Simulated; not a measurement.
# Ni2Cl: a closer look at a trial structure

This session takes a relaxed cell of Ni2Cl and sets out to compute bands, density of states and charges.

Method: DFT PBE, scalar-relativistic, plane waves, PAW.

1 further run of the same task is left out (it didn't finish).

**1. The system as given**

The structure is trigonal, space group P-3m1 (No. 164). Conventional cell: a = 3.081 Å, b = 3.081 Å, c = 5.083 Å, α = 90.00°, β = 90.00°, γ = 120.00°. Around Ni (site symmetry 3m) lie 3 Ni at 2.38 Å and 3 Cl at 2.50 Å. Cl (site symmetry -3m) is surrounded by 6 Ni at 2.50 Å.

Structure file:

```
CELL_PARAMETERS angstrom
3.08061 0.00000 0.00000
-1.54030 2.66788 0.00000
0.00000 0.00000 5.08311
ATOMIC_POSITIONS crystal
Ni 0.66667 0.33333 0.65504
Ni 0.33333 0.66667 0.34496
Cl 0.00000 0.00000 0.00000
```

The cell was relaxed beforehand at this level, from a database cell with other species swapped in; it is a trial structure. At a tolerance of 0.05 Å it has space group P-3m1 (No. 164); it has 13.93 Å³/atom, an uncorrected energy of +0.24 eV/atom over the elements.

**2. Bands, states and charges**

The input, input.yaml:

```yaml
crystal:
  lattice:
    - [3.0806060602, 0.0, 0.0]
    - [-1.5403030301, 2.6678831072, 0.0]
    - [0.0, 0.0, 5.0831054005]
  atoms:
    - { symbol: Ni, position: [0.6666666667, 0.3333333333, 0.6550357813], spin: -0.6 }
    - { symbol: Ni, position: [0.3333333333, 0.6666666667, 0.3449642187], spin: -0.6 }
    - { symbol: Cl, position: [0.0, 0.0, 0.0] }
basis:
  ecutwfc: 420
kpoints:
  mp_grid: { grid: [18, 18, 10] }
  band_path:
    path:
      - [[0.0, 0.0, 0.0], [0.5, 0.0, 0.0], [0.33333333, 0.33333333, 0.0], [0.0, 0.0, 0.0], [0.0, 0.0, 0.5], [0.5, 0.0, 0.5], [0.33333333, 0.33333333, 0.5], [0.0, 0.0, 0.5]]
      - [[0.5, 0.0, 0.5], [0.5, 0.0, 0.0]]
      - [[0.33333333, 0.33333333, 0.5], [0.33333333, 0.33333333, 0.0]]
    npoints: 14
hamiltonian:
  xc: pbe
scf:
  occupations: { method: gaussian, width: 0.1 }
  n_extra_bands: 7
output:
  forces: true
  stress: true
  eigenvalues: true
  populations: true
  dos: { projected: true, de: 0.02, nscf_kmesh: { grid: [22, 22, 12] } }
  bader: true
  write_density: true
  write_potential: true
  elf: true
  volumetric_format: npy
magnetization:
  spin_polarized: true
checkpoint:
  read: start.run
  write: ck
  compress: false
  write_wavefunctions: false
  write_every: 100000
```

Command:

```sh
$ dft run input.yaml --threads 1 --pin off --max-ram 2560MiB --backend cpu --events-out ev --progress --plain --runs-dir out
```

The program printed:

```text
Warning: RAYON_NUM_THREADS=1 ignored (pool sized by the plan → 1); use --threads N
scf.n_extra_bands = 7 over 22 filled bands (N_el = 43.0): the run solves 29 bands
Engine: dft, aarch64-unknown-linux-gnu
Pseudopotentials: kind: paw
Pseudopotential: Ni, paw, valence charge 18, recommended cutoff 420 eV (normal), Ni.paw
Pseudopotential: Cl, paw, valence charge 7, recommended cutoff 420 eV (normal), Cl.paw
Functional definition: PBE
  parameter kappa = 0.804
  parameter beta = 0.06672455060314922
  exchange = pbe_x(kappa = kappa, mu = beta*pi^2/3)
  correlation = pbe_c(beta = beta)
Crystal: 3 atoms, lattice volume = 41.777 Å³
Basis set: ecut = 420 eV, 785 PW (Γ), exchange–correlation on 48×48×72 points (8 copies of the dense FFT grid, shifted against one another)
Bands: 29, of which v1, the nominal top of the filled ones, is band 22 counted from 1 (21 counted from 0)
Symmetry: 12 space group operations
Space group: P-3m1 (ITA 164), of the structure as read, at distance tolerance 3.5e-5 Å
Magnetic group: BNS 164.85 (UNI 1315), of the structure as read, at distance tolerance 3.5e-5 Å
k-points: 330 of 3240
Non-local potential: Ni, projectors of the file, l = 0: 3, l = 1: 2, l = 2: 3, l = 3: 1
Non-local potential: Cl, projectors of the file, l = 0: 2, l = 1: 2, l = 2: 2
PAW form: soft (Blöchl's): semilocal exchange-correlation on the pseudo side does not see the compensation charge
PAW one-centre angular grid: Ni, 590 points (default); XC on 64 Gauss nodes
PAW one-centre angular grid: Cl, 110 points (default); XC on 64 Gauss nodes
Initial density: read from a saved state, or passed on in memory by an earlier SCF of this step, an earlier step, the calling program or the single point that the run made first
Starting moments: Σ|m| = 1.2 μB on 2 of 3 sites; this step starts from the density that it was given
Initial wavefunctions: pseudopotential atomic-orbital guess
Functional: x = pbe(κ = 0.804, μ = 0.2195149727645171), c = pbe(β = 0.06672455060314922)
iter 1 solved again at ethr=2.43e-7 eV; its pass at ethr=3.10e-3 eV (dr2=1.04e-4 eV) is discarded
SCF iter   1: F=—  HF=-12758.166302 eV  |F-HF|=—  |Δ(HF+E_count)|=         —  Δρ=3.42e-7 (↑2.88e-7 ↓3.42e-7)  dr2=6.59e-11  dr2_m=4.46e-12  M=-1.086 μB ∫|m|=1.252 μB  β_m=0.30  ethr=2.43e-7  ⟨swp⟩=3.0  Hψ=128916  notcnv=0
eigensolver tolerance schedule: the retry pair's looser diagonalisation over-reported the residual by 1584963.24 of it (diagonalisation noise at an unbounded share of the residual, at the tolerance the schedule requests for it); recorded, not acted on — ethr = c·dr2/N_el stays at c = 1.0e-1
preconditioner: auto → Kerker (q_TF=auto, 2.741 Å⁻¹)  [metal: Δε(μ)=0.002 eV  Ē_g=10.160 eV  σ=0.100 eV  W_gap=0.01  n_scr=22 (ndim 8)  ℏωp=29.9 eV  f_vac=0.000  D(μ)=2.52/eV (n_scr^D=22)]
spin=Collinear: Kerker preconditioning applied to the charge; magnetization (m = ρ↑ − ρ↓) channel mixes plain (no charge-response kernel on spin).
SCF iter   2: F=—  HF=-12758.166301 eV  |F-HF|=—  |Δ(HF+E_count)|=   6.73e-7  Δρ=1.42e-7 (↑1.28e-7 ↓1.42e-7)  dr2=1.47e-11  dr2_m=3.02e-14  M=-1.086 μB ∫|m|=1.252 μB  β_m=0.26  ethr=1.00e-12  ⟨swp⟩=10.2  Hψ=122199  notcnv=0
SCF iter   3: F=-12758.166301 eV  HF=-12758.166301 eV  |F-HF|=0.00e0  |Δ(HF+E_count)|=  3.64e-12  Δρ=5.37e-8 (↑2.52e-8 ↓5.37e-8)  dr2=9.38e-13  dr2_m=1.05e-13  M=-1.086 μB ∫|m|=1.252 μB  ethr=1.00e-12  ⟨swp⟩=3.3  Hψ=70152  notcnv=0
SCF 1 converged in 3 iterations: F = -12758.166301 eV  dr2 = 9.38e-13
NSCF: frozen V_eff on 129 k-points
NSCF: frozen V_eff on 564 k-points
SCF converged after 3 iterations
Magnetization: -1.0857 μB (20.9571 up, 22.0429 down)
Absolute magnetization: 1.2523 μB (∫|ρ↑−ρ↓|, with the PAW one-centre terms)
Spin contamination: 0.0211 ħ² per cell (⟨S²⟩ above its minimum at these occupations)
Per-site moments (μB) at R_I (Å): [(-0.5475053326708824, 0.9802889085819488), (-0.5475053326708824, 0.9802889085819488), (-0.03531661234824093, 1.0302680519909813)]
Free energy (F): -12758.166301 eV
Harris-Foulkes:  -12758.166301 eV  (|F-HF|=0.00e0)
Internal energy: -12758.153720 eV  (E = F + TS)
E sigma→0 (E₀):  -12758.160011 eV
Entropy (-TS):   -0.012581 eV (-4.194 meV/atom)
Fermi energy:    12.496428 eV
--- Per-component energies (eV) ---
  E_band       = -719.735465
  E_kinetic    = 726.461218
  E_local      = -8901.227290  (includes V_loc(G=0)·N_el)
  E_nonlocal   = 1315.224280
  E_hartree    = 3773.054017
  E_xc         = -273.638588
  E_vxc        = -336.661183  (∫ρ·V_xc dr)
  E_paw        = -3930.979465  (= ΣΔE_a)
  E_vpaw       = -1069.641768  (= ΣTr[D̂ρ^β])
  E_aug_tail   = 0.001147  (compensation charges beyond the density's cutoff)
  E_ewald      = -5467.049039
  E_smearing   = -0.012581  (= −TS)
  E_closure    = -0.000000  (closes the sum)
  Σ components = -12758.166301   (vs F -12758.166301, Δ=0.00e0)
--- Forces (eV/Å), atoms counted from 1 ---
  atom   1  Ni    -0.00000000     0.00000000     0.00234745
  atom   2  Ni    -0.00000000    -0.00000000    -0.00234745
  atom   3  Cl    -0.00000000    -0.00000000    -0.00000000
  max |Σ_I F_I| component: 1.85e-17 eV/Å
--- Stress (GPa, compression-positive) ---
        0.017630       0.000000      -0.000000
       -0.000000       0.017630      -0.000000
       -0.000000      -0.000000       0.024464
  P = ⅓ Tr σ = 0.0199 GPa (0.199 kbar)
--- Band table (eV; the first three rows and the last of 660) ---
  k-point 0 ↑: bands = ["-89.7635", "-89.7324", "-50.2853", "-50.1751", "-50.1695", "-50.1695", "-50.1097", "-50.1097", "-5.0796", "5.5434", "7.5970", "9.8408", "9.8408", "10.5092", "10.8647", "10.8647", "11.1642", "11.1642", "12.0927", "12.1387", "12.1387", "13.4118", "13.4118", "19.2475", "20.1041", "22.6466", "22.6466", "23.8710", "25.9795"]
  k-point 1 ↑: bands = ["-89.7635", "-89.7324", "-50.2853", "-50.1751", "-50.1695", "-50.1695", "-50.1097", "-50.1097", "-5.0751", "5.3493", "7.8766", "9.8044", "9.8044", "10.5098", "10.9080", "10.9080", "11.1880", "11.1880", "12.1042", "12.1485", "12.1485", "13.3609", "13.3609", "18.7780", "20.3125", "22.6893", "22.6893", "23.9751", "25.9678"]
  k-point 2 ↑: bands = ["-89.7635", "-89.7324", "-50.2852", "-50.1752", "-50.1696", "-50.1696", "-50.1097", "-50.1097", "-5.0634", "4.9718", "8.4935", "9.7232", "9.7232", "10.5144", "10.9647", "10.9647", "11.3053", "11.3053", "12.1366", "12.1739", "12.1739", "13.2166", "13.2166", "17.9115", "20.5021", "22.8054", "22.8054", "24.2044", "25.9407"]
  k-point 329 ↓: bands = ["-90.4309", "-90.4309", "-50.9573", "-50.9573", "-50.8360", "-50.7759", "-50.7759", "-50.7507", "-3.5013", "6.1593", "6.1593", "6.7914", "9.8714", "10.1476", "10.1476", "11.0550", "11.0550", "11.6747", "11.6768", "11.9808", "12.0217", "12.0217", "14.6437", "14.6437", "18.5170", "21.2541", "21.2541", "21.3597", "23.8177"]
--- Löwdin populations: 3 sites ---
  site symbol       q [e]    m [muB]
     0     Ni     17.6129    -0.5347
     1     Ni     17.6129    -0.5347
     2     Cl      7.3776    -0.0433
  spilling = 0.009224 (of n_electrons = 43.000000)
--- Bader charges: 3 sites ---
  site symbol  charge [e]  shift [e]    m [muB]
     0     Ni      0.2866     0.0014    -0.5203
     1     Ni      0.2866     0.0014    -0.5203
     2     Cl     -0.5732     0.0027    -0.0451
  estimated error of the sums over rays = 2.9e-4 e
```

Run time: 96 s. Hardware: 1 thread of Arm Neoverse V2, shared host; peak memory 0.76 GiB.

start.run is the saved state of the run that this one goes on from.

By site:

```tsv
atom	moment in the atom's sphere (μB)	Löwdin electrons	Bader charge (e)	Bader volume (Å³)
Ni1	-0.55	17.61	+0.29	12.4
Ni2	-0.55	17.61	+0.29	12.4
Cl3	-0.04	7.38	-0.57	16.9
```

The Löwdin counts miss 0.40 of the 43 electrons, which the atomic orbitals do not span, so they are no charges.

From bands.tsv, the levels nearest the Fermi level at the path's corners, in eV from the Fermi level:

```
point  band 19 up  band 22 dn  band 20 up  band 21 up  band 22 up  band 23 dn  band 23 up  band 24 dn
    Γ       -0.40        0.10       -0.36       -0.36        0.92        0.10        0.92        6.71
    M       -0.38       -0.39       -0.33        0.04        0.21        1.24        1.34        2.83
    K       -0.23        0.42       -0.23       -0.19        1.28        3.69        3.83        3.69
    Γ       -0.40        0.10       -0.36       -0.36        0.92        0.10        0.92        6.71
    A       -0.25       -0.60       -0.25       -0.23        0.14       -0.54        0.14        3.37
    L       -0.38        0.13       -0.23       -0.04        0.98        1.15        1.48        3.89
    H       -0.22       -0.47       -0.11       -0.11        0.22        2.15        2.36        2.15
    A       -0.25       -0.60       -0.25       -0.23        0.14       -0.54        0.14        3.37
    L       -0.38        0.13       -0.23       -0.04        0.98        1.15        1.48        3.89
    M       -0.38       -0.39       -0.33        0.04        0.21        1.24        1.34        2.83
    H       -0.22       -0.47       -0.11       -0.11        0.22        2.15        2.36        2.15
    K       -0.23        0.42       -0.23       -0.19        1.28        3.69        3.83        3.69
```

Counts of states by energy window (eV from the Fermi level), total and by projection:

```
from  to  total  Ni 4s  Ni 3d  Cl 3p
  -8  -7   0.76   0.16   0.03   0.56
  -7  -6   1.62   0.23   0.11   1.25
  -6  -5   1.55   0.08   0.20   1.23
  -5  -4   0.92   0.08   0.15   0.66
  -4  -3   1.50   0.17   0.44   0.85
  -3  -2   4.61   0.47   3.74   0.25
  -2  -1   4.91   0.12   4.39   0.28
  -1   0   9.16   0.08   8.64   0.34
   0   1   1.76   0.13   1.41   0.15
   1   2   0.94   0.32   0.38   0.10
   2   3   0.35   0.14   0.10   0.02
   3   4   0.66   0.25   0.08   0.03
   4   5   0.90   0.35   0.06   0.04
   5   6   1.20   0.38   0.05   0.06
```

Below -8 eV lie 18 or so more states.

Density in a lattice plane of the grid's cell (edges 3.08 and 5.08 Å, at 0.000 of the third edge), which holds Cl.

Ten even steps from ' ' (-0.25 e/Å³) to '@' (1.70 e/Å³):
```
==##@@%%++--::..::--++%%@@##
@@@@%%**==::::..::::==**%%@@
##**++==--::::::::::--==++**
------::::::::::::::::::----
::::::::::::::::::::::::::::
....::::::::------::::::::..
......::::----==----::::....
......::::----------::::....
......::::::------::::::....
......::::::------::::::....
......::::::------::::::....
......::::----------::::....
......::::----==----::::....
....::::::::------::::::::..
::::::::::::::::::::::::::::
------::::::::::::::::::----
##**++==--::::::::::--==++**
@@@@%%**==::::..::::==**%%@@
==##@@%%++--::..::--++%%@@##
  ==@@@@++--::..::--++@@@@==
```
Columns run along the first of these edges and rows up along the second, over one cell in 14 and 20 even steps from the bottom left corner. Atoms in the plane (fractional): Cl at (0.00, 0.00).

ELF in the same plane.

Values, 12 rows by 8 columns:
```
0.66 0.82 0.84 0.41 0.08 0.41 0.84 0.81
0.77 0.76 0.54 0.16 0.09 0.16 0.54 0.76
0.36 0.28 0.14 0.11 0.15 0.11 0.14 0.29
0.12 0.12 0.13 0.17 0.21 0.17 0.13 0.12
0.14 0.16 0.19 0.20 0.20 0.20 0.19 0.16
0.16 0.19 0.26 0.29 0.31 0.29 0.26 0.19
0.14 0.16 0.19 0.20 0.20 0.20 0.19 0.16
0.12 0.12 0.13 0.17 0.21 0.17 0.13 0.12
0.36 0.29 0.14 0.11 0.15 0.11 0.14 0.28
0.77 0.76 0.54 0.16 0.09 0.16 0.54 0.76
0.66 0.81 0.84 0.41 0.08 0.41 0.84 0.82
0.19 0.70 0.87 0.54 0.07 0.54 0.87 0.70
```
Columns run along the first of these edges and rows up along the second, over one cell in 8 and 12 even steps from the bottom left corner. Atoms in the plane (fractional): Cl at (0.00, 0.00).

Both are smooth fields of the valence electrons: close to the nuclei they are not physical.

Spin density (up less down) in a lattice plane of the grid's cell (edges 3.08 and 5.08 Å, at 0.000 of the third edge), which holds Cl.

Values in e/Å³, 12 rows by 8 columns:
```
 0.00 -0.01 -0.01  0.00  0.00  0.00 -0.01 -0.01
 0.00  0.00  0.00  0.00  0.00  0.00  0.00  0.00
 0.00  0.00  0.00 -0.01  0.00 -0.01  0.00  0.00
 0.00  0.00  0.00  0.00  0.00  0.00  0.00  0.00
 0.00  0.00  0.01  0.01  0.00  0.01  0.01  0.00
 0.00  0.01  0.01  0.02  0.02  0.02  0.01  0.01
 0.00  0.00  0.01  0.01  0.00  0.01  0.01  0.00
 0.00  0.00  0.00  0.00  0.00  0.00  0.00  0.00
 0.00  0.00  0.00 -0.01  0.00 -0.01  0.00  0.00
 0.00  0.00  0.00  0.00  0.00  0.00  0.00  0.00
 0.00 -0.01 -0.01  0.00  0.00  0.00 -0.01 -0.01
 0.00 -0.02 -0.01  0.00  0.00  0.00 -0.01 -0.02
```
Columns run along the first of these edges and rows up along the second, over one cell in 8 and 12 even steps from the bottom left corner. Atoms in the plane (fractional): Cl at (0.00, 0.00).

Outside the cores ELF peaks at 0.87 in the shell around Cl, 0.7 Å from Cl.

**3. A run with other settings**

The input, input.yaml:

```yaml
crystal:
  lattice:
    - [3.0806060602, 0.0, 0.0]
    - [-1.5403030301, 2.6678831072, 0.0]
    - [0.0, 0.0, 5.0831054005]
  atoms:
    - { symbol: Ni, position: [0.6666666667, 0.3333333333, 0.6550357813], spin: -0.6 }
    - { symbol: Ni, position: [0.3333333333, 0.6666666667, 0.3449642187], spin: -0.6 }
    - { symbol: Cl, position: [0.0, 0.0, 0.0] }
basis:
  ecutwfc: 420
kpoints:
  mp_grid: { grid: [18, 18, 10] }
hamiltonian:
  xc: pbe
scf:
  occupations: { method: gaussian, width: 0.1 }
  max_iter: 100
output:
  forces: true
  eigenvalues: true
  stress: true
magnetization:
  spin_polarized: true
total_charge: -4
```

Command:

```sh
$ dft run input.yaml --threads 1 --pin off --max-ram 2560MiB --backend cpu --events-out ev --progress --plain --runs-dir out
```

The program printed, cut to the lines that bear on the results:

```text
Warning: RAYON_NUM_THREADS=1 ignored (pool sized by the plan → 1); use --threads N
[...]
[... 4 set-up lines as earlier in the session ...]
[...]
Crystal: 3 atoms, lattice volume = 41.777 Å³
Basis set: ecut = 420 eV, 785 PW (Γ), exchange–correlation on 48×48×72 points (8 copies of the dense FFT grid, shifted against one another)
Bands: 29, of which v1, the nominal top of the filled ones, is band 24 counted from 1 (23 counted from 0)
[... 2 set-up lines as earlier in the session ...]
Magnetic group: BNS 164.85 (UNI 1315), of the structure as read, at distance tolerance 3.5e-5 Å
k-points: 330 of 3240
[...]
Starting moments: Σ|m| = 1.2 μB on 2 of 3 sites
[...]
WARN: the starting moments were not kept: the SCF closed with an absolute magnetisation of 3.3e-7 μB, where they sum to 1.2 μB in size (2 sites). That is at most 0.1 of that sum. Measured as dr2_m measures the in/out step, that magnetisation stands 2.2e-14 eV from none, at or under the [...]
SCF converged after 12 iterations
Magnetization: -0.0000 μB (23.5000 up, 23.5000 down)
Absolute magnetization: 0.0000 μB (∫|ρ↑−ρ↓|, with the PAW one-centre terms)
Spin contamination: 0.0000 ħ² per cell (⟨S²⟩ above its minimum at these occupations)
Per-site moments (μB) at R_I (Å): [(-4.814924241736566e-8, 0.9802889085819488), (-4.8149242222762645e-8, 0.9802889085819488), (-5.175323369160719e-9, 1.0302680519909813)]
Free energy (F): -12699.739901 eV
[...]
E sigma→0 (E₀):  -12699.736709 eV
Entropy (-TS):   -0.006384 eV (-2.128 meV/atom)
Fermi energy:    16.558098 eV
[...]
--- Forces (eV/Å), atoms counted from 1 ---
  atom   1  Ni     0.00000000    -0.00000000    -0.42765020
  atom   2  Ni     0.00000000     0.00000000     0.42765020
  atom   3  Cl    -0.00000000    -0.00000000     0.00000000
[...]
--- Stress (GPa, compression-positive) ---
      -11.591330      -0.000000       0.000000
       -0.000000     -11.591330       0.000000
       -0.000000       0.000000      -2.755008
  P = ⅓ Tr σ = -8.6459 GPa (-86.459 kbar)
--- Band table (eV; the first three rows and the last of 660) ---
[...]
```

Run time: 62 s. Hardware: 1 thread of Arm Neoverse V2, shared host; peak memory 0.76 GiB.

**4. Checking the result**

The run converged and reported no error, with warnings (seeded moment not kept). Its log warns: «the starting moments were not kept: the SCF closed with an absolute magnetisation of 3.3e-7 μB, where they sum to 1.2 μB in size (2 sites) ...»

In the input, total_charge is -4. The net charge is not the one intended, so the run treats another number of electrons.

The way back: delete total_charge (the default then holds).

```tsv
run	ending	energy change	pressure (GPa)	gap (eV)	abs. moment (μB)	force (eV/Å)	cycles	time
step 2	converged	-	0.0	0.00	1.25	0.00	-	96 s
altered	converged	not comparable	-8.6	0.00	0.00	0.43	12	62 s
```

After a change of charge the difference of the totals has no physical meaning; the pressure goes from 0.0 to -8.6 GPa, the absolute moment goes from 1.25 to 0.00 μB and the largest force goes from 0.00 to 0.43 eV/Å. A charged periodic cell is neutralised by a uniform background, so its energy and pressure also depend on the cell's size.

**5. Summary of results**

```
                 quantity                 value
                      gap          none (metal)
states at the Fermi level  1.51 per eV per cell
            Bader charges  Ni +0.29, Cl -0.57 e
```

What this shows: There is no gap at this level. Of the projected weight within 0.25 eV of the Fermi level, the largest part is Ni 3d (92 %). Bader charges reach 0.6 e, so charge transfer in this metal is moderate. Other magnetic orders were not searched.
